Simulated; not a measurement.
# ClFGeH4SSi: a spread of methods and bases

Aim: run ClFGeH4SSi under a spread of inputs, and see what each costs and gives.

The runs use an electronic-structure code, Gaussian basis; the settings change from run to run.

## (1) The relaxed structure

The structure was relaxed beforehand with PBE0-D4 in a triple-zeta def2 set.

SMILES `F[SiH](Cl)[S][GeH3]`, 9 atoms, charge 0, spin multiplicity 1.

Atoms are counted from 1 here; the program's logs count them from 0.

Bond lengths: F1–Si2 1.586 Å, Si2–Cl3 2.044 Å, Si2–S4 2.099 Å, Si2–H6 1.474 Å, S4–Ge5 2.241 Å, Ge5–H7 1.535 Å, Ge5–H8 1.532 Å, Ge5–H9 1.532 Å. Angles: F1–Si2–Cl3 108.0°, F1–Si2–S4 107.0°, F1–Si2–H6 108.6°, Cl3–Si2–S4 112.3°, Cl3–Si2–H6 107.2°, S4–Si2–H6 113.6°, Si2–S4–Ge5 96.8°, S4–Ge5–H7 108.5°, S4–Ge5–H8 105.0°, S4–Ge5–H9 109.2°, H7–Ge5–H8 111.3°, H7–Ge5–H9 111.0°, H8–Ge5–H9 111.6°.

## (2) B2PLYP/6-31G

Set apart from the defaults: charge +1, multiplicity 2, atoms shaken by 0.15 Å, a point charge of -1.00 e beside it.

Contents of in.yaml:

```yaml
crystal:
  periodic: [false, false, false]
  atoms:
    - {symbol: F, position_ang: [2.786419, -0.983704, -0.666758]}
    - {symbol: Si, position_ang: [1.269956, -0.341550, -0.022630]}
    - {symbol: Cl, position_ang: [1.683157, 1.344186, 0.704847]}
    - {symbol: S, position_ang: [-0.363852, -0.791527, -1.276876]}
    - {symbol: Ge, position_ang: [-1.600916, 0.300727, -0.179982]}
    - {symbol: H, position_ang: [1.426836, -1.295305, 1.164338]}
    - {symbol: H, position_ang: [-1.371857, -0.111741, 1.283900]}
    - {symbol: H, position_ang: [-2.821763, -0.314547, -0.479583]}
    - {symbol: H, position_ang: [-1.170770, 1.832752, -0.267684]}
basis:
  gaussian: {orbitals: 6-31G, point_charges: [{charge: -1.00, position_ang: [5.538, 0.875, 0.842]}]}
total_charge: 1
magnetization: {spin_polarized: true, initial_magnetization: 1}
hamiltonian: {xc: {name: B2PLYP}}
output: {forces: true}
```

Launch:

```
dft run in.yaml --threads 4 --pin off --events-out ev --progress --plain --max-ram 10444MiB
```

The program printed:

```text
Functional definition: B2PLYP
  name "B2PLYP"
  cite "Grimme, J. Chem. Phys. 124, 034108 (2006) doi:10.1063/1.2148954"
  cite "Becke, Phys. Rev. A 38, 3098 (1988) doi:10.1103/PhysRevA.38.3098"
  cite "Lee, Yang & Parr, Phys. Rev. B 37, 785 (1988) doi:10.1103/PhysRevB.37.785"
  parameter a = 0.53
  parameter c = 0.27
  exchange = (1 - a)*b88_x + a*exact_x
  correlation = (1 - c)*lyp_c + c*(mp2_os + mp2_ss)
876 factors; integrals over basis functions are off by at most 5.7e-4 eV
mean field evaluation 1: about -90478.3087 eV, gradient 3.6e1 eV
mean field evaluation 2: about -90478.3791 eV, gradient 3.6e1 eV
mean field evaluation 4: about -90482.5643 eV, gradient 1.2e1 eV
mean field evaluation 8: about -90483.4455 eV, gradient 6.8e-1 eV
mean field evaluation 16: about -90483.4620 eV, gradient 1.5e-2 eV
mean field evaluation 32: about -90483.4620 eV, gradient 4.6e-6 eV
mean field -90483.46197303 eV, -3325.2058956157 hartree, gradient 4.6e-6 eV, S^2 0.761406; 2 other end points of the search recorded, 0 dependent functions left out
25 core orbitals not correlated: weight in the atoms' cores, before any rotation towards them, 1.000 or more for the frozen orbitals, at most 0.000 for the correlated occupied ones
reference -90483.46214694 eV, -3325.2059020066 hartree; 21, 20 occupied and 39, 40 virtual orbitals, 876 factors
second order -16.40170946 eV of doubles, -0.00000000 eV of singles
the calculation of the forces begins
Total energy: -90487.89060850 eV, -3325.3686449670 hartree
Atom 0 at     2.786419    -0.983704    -0.666758 Å, force    -2.027005     0.584354    -0.214224 eV/Å
Atom 1 at     1.269956    -0.341550    -0.022630 Å, force     5.706262    -6.922294    -1.193180 eV/Å
Atom 2 at     1.683157     1.344186     0.704847 Å, force     0.997277     6.647968     2.435280 eV/Å
Atom 3 at    -0.363852    -0.791527    -1.276876 Å, force     3.683421    -4.519396    -5.118184 eV/Å
Atom 4 at    -1.600916     0.300727    -0.179982 Å, force    -3.670211     5.615394     4.868642 eV/Å
Atom 5 at     1.426836    -1.295305     1.164338 Å, force    -1.039999    -0.313745    -0.044718 eV/Å
Atom 6 at    -1.371857    -0.111741     1.283900 Å, force     0.225627     0.133406     0.189946 eV/Å
Atom 7 at    -2.821763    -0.314547    -0.479583 Å, force    -2.841158    -0.418141    -0.780060 eV/Å
Atom 8 at    -1.170770     1.832752    -0.267684 Å, force    -0.572007    -0.800536    -0.141773 eV/Å
Dipole moment:    -0.500754     0.115297     0.203079 e Å
```

It took 9 s on 4 threads of Arm Neoverse V1, shared host; peak memory 0.35 GiB.

Largest force 9.050 eV/Å, ⟨S²⟩ 0.761.

## (3) r2SCANh/6-31G

Options: high accuracy.

Contents of in.yaml:

```yaml
crystal:
  periodic: [false, false, false]
  atoms:
    - {symbol: F, position_ang: [2.860749, -1.037817, -0.605833]}
    - {symbol: Si, position_ang: [1.523797, -0.505121, 0.061805]}
    - {symbol: Cl, position_ang: [1.861292, 1.401429, 0.715583]}
    - {symbol: S, position_ang: [0.027628, -0.591499, -1.407862]}
    - {symbol: Ge, position_ang: [-1.593981, 0.365360, -0.191890]}
    - {symbol: H, position_ang: [1.230730, -1.326311, 1.249652]}
    - {symbol: H, position_ang: [-1.386484, -0.012036, 1.281861]}
    - {symbol: H, position_ang: [-2.897722, -0.224259, -0.738192]}
    - {symbol: H, position_ang: [-1.537307, 1.883955, -0.382224]}
basis:
  gaussian: {orbitals: 6-31G}
hamiltonian: {xc: {name: r2SCANh}}
accuracy: high
output: {forces: true}
```

The command is unchanged.

The program printed:

```text
Functional definition: r2SCANh
  name "r2SCANh"
  cite "Bursch, Neugebauer, Ehlert & Grimme, J. Chem. Phys. 156, 134105 (2022) doi:10.1063/5.0086040"
  cite "Furness, Kaplan, Ning, Perdew & Sun, J. Phys. Chem. Lett. 11, 8208 (2020) doi:10.1021/acs.jpclett.0c02405"
  cite "Furness, Kaplan, Ning, Perdew & Sun, J. Phys. Chem. Lett. 11, 9248 (2020) doi:10.1021/acs.jpclett.0c03077"
  parent r2scan
  parameter a = 0.1
  parameter k0 = 0.174
  parameter k1 = 0.065
  parameter a1 = 4.9479
  exchange = (1 - a)*r2scan_x(k0 = k0, k1 = k1, a1 = a1) + a*exact_x
  correlation = r2scan_c
1833 factors; integrals over basis functions are off by at most 6.0e-9 eV
mean field evaluation 1: about -90518.4680 eV, gradient 3.4e1 eV
mean field evaluation 2: about -90515.7203 eV, gradient 5.3e1 eV
mean field evaluation 4: about -90520.6944 eV, gradient 1.4e0 eV
mean field evaluation 8: about -90520.7504 eV, gradient 4.0e-2 eV
mean field evaluation 16: about -90520.7504 eV, gradient 2.2e-6 eV
mean field -90520.75042031 eV, -3326.5762207779 hartree, gradient 6.0e-8 eV, S^2 0.000000; 0 other end points of the search recorded, 0 dependent functions left out
the calculation of the forces begins
reference -90520.75042125 eV, -3326.5762208125 hartree; 46, 46 occupied and 39, 39 virtual orbitals, 1833 factors
Total energy: -90520.75042125 eV, -3326.5762208125 hartree
Atom 0 at     2.860749    -1.037817    -0.605833 Å, force     3.220065    -1.266435    -1.543776 eV/Å
Atom 1 at     1.523797    -0.505121     0.061805 Å, force    -2.036819    -0.879094     1.561798 eV/Å
Atom 2 at     1.861292     1.401429     0.715583 Å, force     0.440105     2.285043     0.833885 eV/Å
Atom 3 at     0.027628    -0.591499    -1.407862 Å, force    -0.603081    -0.419547    -1.524715 eV/Å
Atom 4 at    -1.593981     0.365360    -0.191890 Å, force    -1.074291     0.467334     0.336827 eV/Å
Atom 5 at     1.230730    -1.326311     1.249652 Å, force    -0.085113    -0.140266     0.288998 eV/Å
Atom 6 at    -1.386484    -0.012036     1.281861 Å, force     0.032377    -0.005316    -0.028064 eV/Å
Atom 7 at    -2.897722    -0.224259    -0.738192 Å, force     0.095788     0.039185     0.045680 eV/Å
Atom 8 at    -1.537307     1.883955    -0.382224 Å, force     0.010969    -0.080906     0.029368 eV/Å
Dipole moment:    -0.683090    -0.022252     0.398801 e Å
```

Run time: 9.5 s. Hardware: 4 threads of Arm Neoverse V1, shared host; peak memory 0.45 GiB.

Largest force 3.789 eV/Å, dipole 3.80 D.

## (4) CAM-B3LYP/cc-pVDZ

Set apart from the defaults: atoms shaken by 0.03 Å, the search for lower states set to off.

Contents of in.yaml:

```yaml
crystal:
  periodic: [false, false, false]
  atoms:
    - {symbol: F, position_ang: [2.862269, -1.094767, -0.600600]}
    - {symbol: Si, position_ang: [1.517482, -0.506037, 0.038194]}
    - {symbol: Cl, position_ang: [1.887023, 1.398686, 0.681904]}
    - {symbol: S, position_ang: [-0.039401, -0.577342, -1.343438]}
    - {symbol: Ge, position_ang: [-1.611305, 0.379105, -0.214764]}
    - {symbol: H, position_ang: [1.250976, -1.318469, 1.266975]}
    - {symbol: H, position_ang: [-1.366191, -0.044665, 1.246999]}
    - {symbol: H, position_ang: [-2.909972, -0.238286, -0.751787]}
    - {symbol: H, position_ang: [-1.506863, 1.878429, -0.379281]}
basis:
  gaussian: {orbitals: cc-pVDZ}
hamiltonian: {xc: {name: CAM-B3LYP}}
scf: {lower_state_search: off}
output: {forces: true}
```

The command is unchanged.

The program printed:

```text
Functional definition: CAM-B3LYP
  name "CAM-B3LYP"
  cite "Yanai, Tew & Handy, Chem. Phys. Lett. 393, 51 (2004) doi:10.1016/j.cplett.2004.06.011"
  cite "Iikura, Tsuneda, Yanai & Hirao, J. Chem. Phys. 115, 3540 (2001) doi:10.1063/1.1383587"
  cite "Becke, Phys. Rev. A 38, 3098 (1988) doi:10.1103/PhysRevA.38.3098"
  cite "Lee, Yang & Parr, Phys. Rev. B 37, 785 (1988) doi:10.1103/PhysRevB.37.785"
  cite "Vosko, Wilk & Nusair, Can. J. Phys. 58, 1200 (1980) doi:10.1139/p80-159"
  parameter alpha = 0.19
  parameter beta = 0.46
  parameter omega = 0.33/bohr
  parameter ac = 0.81
  # Exact exchange under (alpha + beta erf(omega r))/r, Becke's under what is left of 1/r.
  exchange = (1 - alpha - beta)*b88_x + beta*b88_x_sr(omega) + alpha*exact_x + beta*exact_x_lr(omega)
  correlation = (1 - ac)*vwn5_c + ac*lyp_c
these checks for a lower state are left out or cut short: stability, starts, cluster_reference, orbital_swaps, neighbouring_geometries, increment
1197 factors; integrals over basis functions are off by at most 9.8e-4 eV
361 factors; integrals over basis functions are off by at most 7.3e-6 eV
mean field evaluation 1: about -90540.4171 eV, gradient 3.2e1 eV
mean field evaluation 2: about -90539.8327 eV, gradient 4.0e1 eV
mean field evaluation 4: about -90542.2993 eV, gradient 9.9e-1 eV
mean field evaluation 8: about -90542.4172 eV, gradient 7.5e-2 eV
mean field evaluation 16: about -90542.4172 eV, gradient 2.8e-5 eV
mean field -90542.41724432 eV, -3327.3724618742 hartree, gradient 7.3e-6 eV, S^2 0.000000; 0 other end points of the search recorded, 0 dependent functions left out
the calculation of the forces begins
reference -90542.41737856 eV, -3327.3724668073 hartree; 46, 46 occupied and 69, 69 virtual orbitals, 1197 factors
Total energy: -90542.41737856 eV, -3327.3724668073 hartree
Atom 0 at     2.862269    -1.094767    -0.600600 Å, force     0.849882    -0.316551    -0.669005 eV/Å
Atom 1 at     1.517482    -0.506037     0.038194 Å, force    -0.629733    -0.350335     1.387023 eV/Å
Atom 2 at     1.887023     1.398686     0.681904 Å, force     0.171603     0.588454     0.119157 eV/Å
Atom 3 at    -0.039401    -0.577342    -1.343438 Å, force     0.762628    -0.785105    -1.601479 eV/Å
Atom 4 at    -1.611305     0.379105    -0.214764 Å, force    -0.864860     0.063579     1.033097 eV/Å
Atom 5 at     1.250976    -1.318469     1.266975 Å, force    -0.006213     0.160482    -0.241973 eV/Å
Atom 6 at    -1.366191    -0.044665     1.246999 Å, force    -0.186071     0.142597    -0.000688 eV/Å
Atom 7 at    -2.909972    -0.238286    -0.751787 Å, force     0.019091     0.146042     0.012298 eV/Å
Atom 8 at    -1.506863     1.878429    -0.379281 Å, force    -0.116327     0.350836    -0.038430 eV/Å
Dipole moment:    -0.512062     0.051604     0.156552 e Å
Checks for a lower state left out: stability, starts, cluster_reference, orbital_swaps, neighbouring_geometries, increment
```

It took 2.3 s on 4 threads of Arm Neoverse V1, shared host; peak memory 0.29 GiB.

Largest force 1.940 eV/Å, dipole 2.58 D.

## (5) r2SCAN50/aug-cc-pVDZ

Set apart from the defaults: charge +1, multiplicity 2, D3(BJ) dispersion.

Contents of in.yaml:

```yaml
crystal:
  periodic: [false, false, false]
  atoms:
    - {symbol: F, position_ang: [2.860749, -1.037817, -0.605833]}
    - {symbol: Si, position_ang: [1.523797, -0.505121, 0.061805]}
    - {symbol: Cl, position_ang: [1.861292, 1.401429, 0.715583]}
    - {symbol: S, position_ang: [0.027628, -0.591499, -1.407862]}
    - {symbol: Ge, position_ang: [-1.593981, 0.365360, -0.191890]}
    - {symbol: H, position_ang: [1.230730, -1.326311, 1.249652]}
    - {symbol: H, position_ang: [-1.386484, -0.012036, 1.281861]}
    - {symbol: H, position_ang: [-2.897722, -0.224259, -0.738192]}
    - {symbol: H, position_ang: [-1.537307, 1.883955, -0.382224]}
basis:
  gaussian: {orbitals: aug-cc-pVDZ}
total_charge: 1
magnetization: {spin_polarized: true, initial_magnetization: 1}
hamiltonian: {xc: {name: r2SCAN50}, dispersion: d3bj}
output: {forces: true}
```

Same command.

The program printed:

```text
Warning: the engine holds no damping parameters fitted to this dispersion correction and functional, so the run takes those fitted to r2scan50 beside the three-body term, which d3bj leaves out (hamiltonian.dispersion, under Limitations)
Functional definition: r2SCAN50
  name "r2SCAN50"
  cite "Bursch, Neugebauer, Ehlert & Grimme, J. Chem. Phys. 156, 134105 (2022) doi:10.1063/5.0086040"
  cite "Furness, Kaplan, Ning, Perdew & Sun, J. Phys. Chem. Lett. 11, 8208 (2020) doi:10.1021/acs.jpclett.0c02405"
  cite "Furness, Kaplan, Ning, Perdew & Sun, J. Phys. Chem. Lett. 11, 9248 (2020) doi:10.1021/acs.jpclett.0c03077"
  parent r2scan
  parameter a = 0.5
  parameter k0 = 0.174
  parameter k1 = 0.065
  parameter a1 = 4.9479
  exchange = (1 - a)*r2scan_x(k0 = k0, k1 = k1, a1 = a1) + a*exact_x
  correlation = r2scan_c
1777 factors; integrals over basis functions are off by at most 6.5e-4 eV
mean field evaluation 1: about -90519.9344 eV, gradient 3.4e1 eV
mean field evaluation 2: about -90519.3474 eV, gradient 4.0e1 eV
mean field evaluation 4: about -90524.3147 eV, gradient 1.2e0 eV
mean field evaluation 8: about -90524.3416 eV, gradient 9.1e-2 eV
mean field evaluation 16: about -90524.3418 eV, gradient 5.7e-4 eV
mean field -90524.34184950 eV, -3326.7082033663 hartree, gradient 4.8e-5 eV, S^2 0.758626; 2 other end points of the search recorded, 0 dependent functions left out
the calculation of the forces begins
reference -90524.34186796 eV, -3326.7082040449 hartree; 46, 45 occupied and 130, 131 virtual orbitals, 1777 factors
Total energy: -90524.45638253 eV, -3326.7124123778 hartree
Atom 0 at     2.860749    -1.037817    -0.605833 Å, force    -0.084571    -0.107340    -0.465262 eV/Å
Atom 1 at     1.523797    -0.505121     0.061805 Å, force     2.436191     0.426353     2.521078 eV/Å
Atom 2 at     1.861292     1.401429     0.715583 Å, force    -0.439582    -0.285602    -0.507670 eV/Å
Atom 3 at     0.027628    -0.591499    -1.407862 Å, force    -0.619455    -0.216368    -1.633036 eV/Å
Atom 4 at    -1.593981     0.365360    -0.191890 Å, force    -1.946220     0.737282     1.160791 eV/Å
Atom 5 at     1.230730    -1.326311     1.249652 Å, force    -0.457245    -0.157515    -0.333498 eV/Å
Atom 6 at    -1.386484    -0.012036     1.281861 Å, force     0.315711    -0.077298    -0.371930 eV/Å
Atom 7 at    -2.897722    -0.224259    -0.738192 Å, force     0.428040    -0.044447    -0.121108 eV/Å
Atom 8 at    -1.537307     1.883955    -0.382224 Å, force     0.367130    -0.275065    -0.249365 eV/Å
Dipole moment:    -0.760333    -0.212828    -0.146559 e Å
```

Wall time 22 s (4 threads of Arm Neoverse V1, shared host); peak memory 0.99 GiB.

Largest force 3.532 eV/Å, ⟨S²⟩ 0.759.

## (6) SPW92/ANO-RCC-VTZP

Options: high accuracy.

Edit in.yaml of step 5 so:

```diff
@@ -13,6 +13,4 @@
 basis:
-  gaussian: {orbitals: aug-cc-pVDZ}
-total_charge: 1
-magnetization: {spin_polarized: true, initial_magnetization: 1}
-hamiltonian: {xc: {name: r2SCAN50}, dispersion: d3bj}
-output: {forces: true}
+  gaussian: {orbitals: ANO-RCC-VTZP}
+hamiltonian: {xc: {name: SPW92}}
+accuracy: high
```

Same command.

The program printed:

```text
Functional definition: SPW92
  name "SPW92"
  cite "Dirac, Proc. Camb. Phil. Soc. 26, 376 (1930) doi:10.1017/S0305004100016108"
  cite "Slater, Phys. Rev. 81, 385 (1951) doi:10.1103/PhysRev.81.385"
  cite "Perdew & Wang, Phys. Rev. B 45, 13244 (1992) doi:10.1103/PhysRevB.45.13244"
  exchange = slater_x
  correlation = pw_c
4338 factors; integrals over basis functions are off by at most 4.3e-9 eV
mean field evaluation 1: about -91003.4073 eV, gradient 4.3e1 eV
mean field evaluation 2: about -90997.7966 eV, gradient 8.0e1 eV
mean field evaluation 4: about -91006.3561 eV, gradient 3.7e0 eV
mean field evaluation 8: about -91006.3735 eV, gradient 1.1e-1 eV
mean field evaluation 16: about -91006.3735 eV, gradient 1.5e-5 eV
mean field -91006.37351488 eV, -3344.4225403362 hartree, gradient 2.0e-8 eV, S^2 0.000000; 0 other end points of the search recorded, 0 dependent functions left out
reference -91006.37352170 eV, -3344.4225405870 hartree; 46, 46 occupied and 185, 185 virtual orbitals, 4338 factors
Total energy: -91006.37352170 eV, -3344.4225405870 hartree
Relativity: scalar
```

It took 95 s on 4 threads of Arm Neoverse V1, shared host; peak memory 1.7 GiB.

## (7) MP2/cc-pVTZ-DK

Options: atoms shaken by 0.03 Å, relativity set to scalar.

Contents of in.yaml:

```yaml
crystal:
  periodic: [false, false, false]
  atoms:
    - {symbol: F, position_ang: [2.860961, -1.075166, -0.663879]}
    - {symbol: Si, position_ang: [1.556064, -0.541322, 0.034813]}
    - {symbol: Cl, position_ang: [1.829881, 1.401971, 0.706911]}
    - {symbol: S, position_ang: [-0.029486, -0.608819, -1.440003]}
    - {symbol: Ge, position_ang: [-1.570249, 0.348247, -0.191177]}
    - {symbol: H, position_ang: [1.253348, -1.326628, 1.253982]}
    - {symbol: H, position_ang: [-1.410191, -0.014272, 1.270093]}
    - {symbol: H, position_ang: [-2.909167, -0.210159, -0.722011]}
    - {symbol: H, position_ang: [-1.576279, 1.911511, -0.413576]}
basis:
  gaussian: {orbitals: cc-pVTZ-DK}
hamiltonian: {xc: {name: HF}, pseudopotentials: {relativity: scalar}}
correlation: {method: mp2}
```

The command is unchanged.

The program printed:

```text
Functional definition: HF
  name "HF"
  cite "Fock, Z. Phys. 61, 126 (1930) doi:10.1007/BF01340294"
  parent pbe
  exchange = exact_x
  correlation = 0
1381 factors; integrals over basis functions are off by at most 1.0e-3 eV
mean field evaluation 1: about -91108.3282 eV, gradient 3.1e1 eV
mean field evaluation 2: about -91108.6303 eV, gradient 3.2e1 eV
mean field evaluation 4: about -91111.0640 eV, gradient 2.9e0 eV
mean field evaluation 8: about -91111.1129 eV, gradient 2.4e-1 eV
mean field -91111.11328331 eV, -3348.2716558309 hartree, gradient 4.0e-6 eV, S^2 0.000000; 0 other end points of the search recorded, 0 dependent functions left out
25 core orbitals not correlated: weight in the atoms' cores, before any rotation towards them, 1.000 or more for the frozen orbitals, at most 0.000 for the correlated occupied ones
reference -91111.11328331 eV, -3348.2716558309 hartree; 21, 21 occupied and 185, 185 virtual orbitals, 1381 factors
second order -25.56229556 eV of doubles, -0.00000000 eV of singles
Total energy: -91136.67557886 eV, -3349.2110528658 hartree
Relativity: scalar
```

Wall time 4.3 s (4 threads of Arm Neoverse V1, shared host); peak memory 0.63 GiB.

[end of part 1 of 2]
